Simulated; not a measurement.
# CH4BFS: one molecule under many settings, part 2 of 2

Gaussian basis; the settings change from run to run. The steps go on from the part before.

### Step 7. revPBE/def2-mTZVP

Options: atoms shaken by 0.15 Å.

Input file in.yaml:

```yaml
crystal:
  periodic: [false, false, false]
  atoms:
    - {symbol: B, position_ang: [-0.574052, 0.861163, -0.397556]}
    - {symbol: C, position_ang: [0.694042, -0.320822, -0.054802]}
    - {symbol: F, position_ang: [1.731573, 0.209390, 1.018143]}
    - {symbol: S, position_ang: [-0.713939, -0.950251, 0.718823]}
    - {symbol: H, position_ang: [-0.908234, 0.981269, -1.462672]}
    - {symbol: H, position_ang: [-0.700718, 1.699008, 0.355939]}
    - {symbol: H, position_ang: [1.384003, -0.657268, -0.738471]}
    - {symbol: H, position_ang: [-0.927081, -1.964038, -0.391348]}
basis:
  gaussian: {orbitals: def2-mTZVP}
hamiltonian: {xc: {name: revPBE}}
output: {forces: true}
```

Started as:

```bash
dft run in.yaml --threads 2 --pin off --events-out ev --progress --plain --max-ram 4352MiB
```

Standard output, cut to the lines that bear on the results:

```text
Functional definition: revPBE
  name "revPBE"
  cite "Zhang & Yang, Phys. Rev. Lett. 80, 890 (1998) doi:10.1103/PhysRevLett.80.890"
  cite "Perdew, Burke & Ernzerhof, Phys. Rev. Lett. 77, 3865 (1996) doi:10.1103/PhysRevLett.77.3865"
[...]
903 factors; their error is unknown
[...]
mean field -15326.56448523 eV, -563.2408561138 hartree, gradient 1.4e-5 eV, S^2 0.000000; 0 other end points of the search recorded, 0 dependent functions left out
[...]
reference -15326.56453338 eV, -563.2408578832 hartree; 20, 20 occupied and 71, 71 virtual orbitals, 903 factors
Total energy: -15326.56453338 eV, -563.2408578832 hartree
Atom 0 at    -0.574052     0.861163    -0.397556 Å, force     3.335224    -2.801785     1.170162 eV/Å
Atom 1 at     0.694042    -0.320822    -0.054802 Å, force     0.563084     6.462328     2.153943 eV/Å
Atom 2 at     1.731573     0.209390     1.018143 Å, force    -1.783061    -1.029339    -1.220156 eV/Å
Atom 3 at    -0.713939    -0.950251     0.718823 Å, force    -1.793045    -2.780366    -1.610357 eV/Å
Atom 4 at    -0.908234     0.981269    -1.462672 Å, force    -1.016627    -0.354428    -1.979581 eV/Å
Atom 5 at    -0.700718     1.699008     0.355939 Å, force    -0.213204     1.052722     1.415054 eV/Å
Atom 6 at     1.384003    -0.657268    -0.738471 Å, force     0.851139    -1.902852    -1.861179 eV/Å
Atom 7 at    -0.927081    -1.964038    -0.391348 Å, force     0.056490     1.353721     1.932115 eV/Å
Dipole moment:    -0.365826    -0.604897    -0.300345 e Å
```

Run time: 1.4 s. Hardware: 2 threads of Arm Neoverse V1, shared host.

Largest force 6.835 eV/Å, dipole 3.69 D.

### Step 8. PBE-QIDH/6-31G

Set apart from the defaults: a point charge of -1.00 e beside it, high accuracy.

Input file in.yaml:

```yaml
crystal:
  periodic: [false, false, false]
  atoms:
    - {symbol: B, position_ang: [-0.410112, 0.835169, -0.209236]}
    - {symbol: C, position_ang: [0.795941, -0.092842, 0.053372]}
    - {symbol: F, position_ang: [1.685921, 0.155823, 1.039407]}
    - {symbol: S, position_ang: [-0.731688, -0.964604, 0.755423]}
    - {symbol: H, position_ang: [-0.921590, 0.823206, -1.287569]}
    - {symbol: H, position_ang: [-0.635627, 1.686946, 0.596866]}
    - {symbol: H, position_ang: [1.244944, -0.736579, -0.699927]}
    - {symbol: H, position_ang: [-0.935690, -1.764219, -0.304235]}
basis:
  gaussian: {orbitals: 6-31G, point_charges: [{charge: -1.00, position_ang: [6.480, -0.289, 0.173]}]}
hamiltonian: {xc: {name: PBE-QIDH}}
accuracy: high
```

The command is unchanged.

Standard output, cut to the lines that bear on the results:

```text
Functional definition: PBE-QIDH
  name "PBE-QIDH"
  cite "Brémond, Sancho-García, Pérez-Jiménez & Adamo, J. Chem. Phys. 141, 031101 (2014) doi:10.1063/1.4890314"
  cite "Perdew, Burke & Ernzerhof, Phys. Rev. Lett. 77, 3865 (1996) doi:10.1103/PhysRevLett.77.3865"
[...]
1210 factors; integrals over basis functions are off by at most 3.7e-9 eV
[...]
mean field -15307.89048241 eV, -562.5545991678 hartree, gradient 1.8e-8 eV, S^2 0.000000; 0 other end points of the search recorded, 0 dependent functions left out
8 core orbitals not correlated: weight in the atoms' cores, before any rotation towards them, 1.000 or more for the frozen orbitals, at most 0.000 for the correlated occupied ones
reference -15307.89048316 eV, -562.5545991954 hartree; 12, 12 occupied and 28, 28 virtual orbitals, 1210 factors
second order -10.14368098 eV of doubles, -0.00000000 eV of singles
Total energy: -15311.27171016 eV, -562.6788569956 hartree
```

Run time: 2.9 s. Hardware: 2 threads of Arm Neoverse V1, shared host.

### Step 9. wB97X/def2-TZVPP

This run has unrestricted orbitals, a point charge of 1.00 e beside it, the search for lower states set to light.

in.yaml: that of step 8 with these lines changed.

```diff
@@ -12,4 +12,6 @@
 basis:
-  gaussian: {orbitals: 6-31G, point_charges: [{charge: -1.00, position_ang: [6.480, -0.289, 0.173]}]}
-hamiltonian: {xc: {name: PBE-QIDH}}
-accuracy: high
+  gaussian: {orbitals: def2-TZVPP, point_charges: [{charge: 1.00, position_ang: [6.315, 0.207, -0.788]}]}
+magnetization: {spin_polarized: true, initial_magnetization: 0}
+hamiltonian: {xc: {name: wB97X}}
+scf: {lower_state_search: light}
+output: {forces: true}
```

The command is unchanged.

Standard output, cut to the lines that bear on the results:

```text
Functional definition: wB97X
  name "wB97X"
  cite "Chai & Head-Gordon, J. Chem. Phys. 128, 084106 (2008) doi:10.1063/1.2834918"
  cite "Becke, J. Chem. Phys. 107, 8554 (1997) doi:10.1063/1.475007"
[...]
  # The coefficients of nought are those of the uniform gas.
[...]
      + exact_x_lr(omega)
[...]
      + integral(e_c_pw_opposite_spin*poly(b97_u_opposite, 1, cos1, cos2, cos3, cos4))
1032 factors; their error is unknown
240 factors; integrals over basis functions are off by at most 1.1e-5 eV
[...]
mean field -15331.12793083 eV, -563.4085596463 hartree, gradient 4.0e-5 eV, S^2 0.000000; 0 other end points of the search recorded, 0 dependent functions left out
[...]
reference -15331.12789956 eV, -563.4085584971 hartree; 20, 20 occupied and 171, 171 virtual orbitals, 1032 factors
Total energy: -15331.12789956 eV, -563.4085584971 hartree
Atom 0 at    -0.410112     0.835169    -0.209236 Å, force    -0.125453     0.187640    -0.056101 eV/Å
Atom 1 at     0.795941    -0.092842     0.053372 Å, force    -0.601508    -0.361643    -0.298157 eV/Å
Atom 2 at     1.685921     0.155823     1.039407 Å, force     0.480000     0.092657     0.358227 eV/Å
Atom 3 at    -0.731688    -0.964604     0.755423 Å, force     0.206610    -0.019378    -0.196855 eV/Å
Atom 4 at    -0.921590     0.823206    -1.287569 Å, force     0.043594    -0.004003     0.050654 eV/Å
Atom 5 at    -0.635627     1.686946     0.596866 Å, force     0.042520    -0.036323    -0.050804 eV/Å
Atom 6 at     1.244944    -0.736579    -0.699927 Å, force    -0.030722     0.035617     0.024763 eV/Å
Atom 7 at    -0.935690    -1.764219    -0.304235 Å, force     0.009241     0.083722     0.131923 eV/Å
Dipole moment:    -0.246276    -0.483801    -0.227924 e Å
```

Wall time 17 s (2 threads of Arm Neoverse V1, shared host); peak memory 0.62 GiB.

Largest force 0.763 eV/Å, dipole 2.83 D, ⟨S²⟩ 0.000.

### Step 10. wB97M-V/def2-TZVP

This run has density fitting with def2-universal-jkfit.

in.yaml: that of step 9 with these lines changed.

```diff
@@ -12,6 +12,4 @@
 basis:
-  gaussian: {orbitals: def2-TZVPP, point_charges: [{charge: 1.00, position_ang: [6.315, 0.207, -0.788]}]}
-magnetization: {spin_polarized: true, initial_magnetization: 0}
-hamiltonian: {xc: {name: wB97X}}
-scf: {lower_state_search: light}
+  gaussian: {orbitals: def2-TZVP, fitting: {mean_field: def2-universal-jkfit}}
+hamiltonian: {xc: {name: wB97M-V}}
 output: {forces: true}
```

Same command.

Standard output, cut to the lines that bear on the results:

```text
Functional definition: wB97M-V
  name "wB97M-V"
  cite "Mardirossian & Head-Gordon, J. Chem. Phys. 144, 214110 (2016) doi:10.1063/1.4952647"
  cite "Becke, J. Chem. Phys. 107, 8554 (1997) doi:10.1063/1.475007"
  cite "Vydrov & Van Voorhis, J. Chem. Phys. 133, 244103 (2010) doi:10.1063/1.3521275"
  # Of w^i u^j: cxij and so on, Table III.
[...]
  gx(w, u) = 1 - cx + cx01*u + cx10*w
  gss(w, u) = css00 + css04*u^4 + css10*w + css20*w^2 + css43*w^4*u^3
  gos(w, u) = cos00 + cos10*w + (cos20 + cos21*u)*w^2 + (cos60 + cos61*u)*w^6
[...]
      + integral(e_c_pw_mod_opposite_spin*gos(b97_w_opposite, b97_u_opposite)) + vv10(b, c)
427 factors; integrals over basis functions are off by at most 1.6e0 eV
427 factors; integrals over basis functions are off by at most 6.1e-7 eV
[...]
mean field -15329.88137241 eV, -563.3627494692 hartree, gradient 7.8e-5 eV, S^2 0.000000; 0 other end points of the search recorded, 0 dependent functions left out
[...]
reference -15329.88141687 eV, -563.3627511032 hartree; 20, 20 occupied and 134, 134 virtual orbitals, 427 factors
Total energy: -15329.88141687 eV, -563.3627511032 hartree
Atom 0 at    -0.410112     0.835169    -0.209236 Å, force    -0.028761     0.218373    -0.098800 eV/Å
Atom 1 at     0.795941    -0.092842     0.053372 Å, force    -0.155276    -0.077417    -0.336535 eV/Å
Atom 2 at     1.685921     0.155823     1.039407 Å, force     0.162974     0.050220     0.239723 eV/Å
Atom 3 at    -0.731688    -0.964604     0.755423 Å, force    -0.052262    -0.211698     0.050845 eV/Å
Atom 4 at    -0.921590     0.823206    -1.287569 Å, force     0.055991    -0.004784     0.106495 eV/Å
Atom 5 at    -0.635627     1.686946     0.596866 Å, force     0.038442    -0.085928    -0.079187 eV/Å
Atom 6 at     1.244944    -0.736579    -0.699927 Å, force    -0.038317     0.060384     0.054202 eV/Å
Atom 7 at    -0.935690    -1.764219    -0.304235 Å, force     0.017209     0.050850     0.063256 eV/Å
Dipole moment:    -0.077014    -0.466228    -0.236324 e Å
```

Run time: 8 s. Hardware: 2 threads of Arm Neoverse V1, shared host; peak memory 0.31 GiB.

Largest force 0.379 eV/Å, dipole 2.54 D.

### Step 11. The runs in one table

| level | charge | multiplicity | geometry | functions | energy (eV) | time |
| --- | --- | --- | --- | --- | --- | --- |
| BHLYP/def2-SVP | 0 | 1 | relaxed | 80 | -15320.991 | 8 s |
| wPBEh/cc-pVDZ | 0 | 1 | shaken | 80 | -15319.389 | 1.9 s |
| HF/def2-mTZVP | -1 | 2 | relaxed | 91 | -15286.841 | 1.3 s |
| wB97X/cc-pVDZ | 0 | 3 | shaken | 80 | -15323.056 | 56 s |
| revPBE0/cc-pVTZ | 0 | 1 | relaxed | 180 | -15328.347 | 3 s |
| revPBE/def2-mTZVP | 0 | 1 | shaken | 91 | -15326.565 | 1.4 s |
| PBE-QIDH/6-31G | 0 | 1 | relaxed, point charge | 48 | -15311.272 | 2.9 s |
| wB97X/def2-TZVPP | 0 | 1 | relaxed, point charge | 191 | -15331.128 | 17 s |
| wB97M-V/def2-TZVP | 0 | 1 | relaxed | 154 | -15329.881 | 8 s |

### Step 12. Outcome

This closing draws on all 2 parts.

| quantity | value |
| --- | --- |
| runs | 9 |
| quickest | HF/def2-mTZVP, 1.3 s |
| slowest | wB97X/cc-pVDZ, 56 s |
| spread of total energies, same state and geometry | 8.9 eV |
| dipole, same state and geometry | 2.49 to 2.75 D |

**Reading.** Run time spans a factor of 42, from HF/def2-mTZVP to wB97X/cc-pVDZ. The jobs differ in tasks and options as well as level. Total energies at one charge and spin differ by 9 eV between levels, so only differences within one level mean anything. At the PBE0-D4/def2-TZVP geometry and in the same state, runs without warnings or point charges leave forces up to 0.56 eV/Å (BHLYP/def2-SVP), against 14.7 eV/Å where the atoms were moved. At that geometry and state the dipole changes by 10 % between the lowest and highest value.
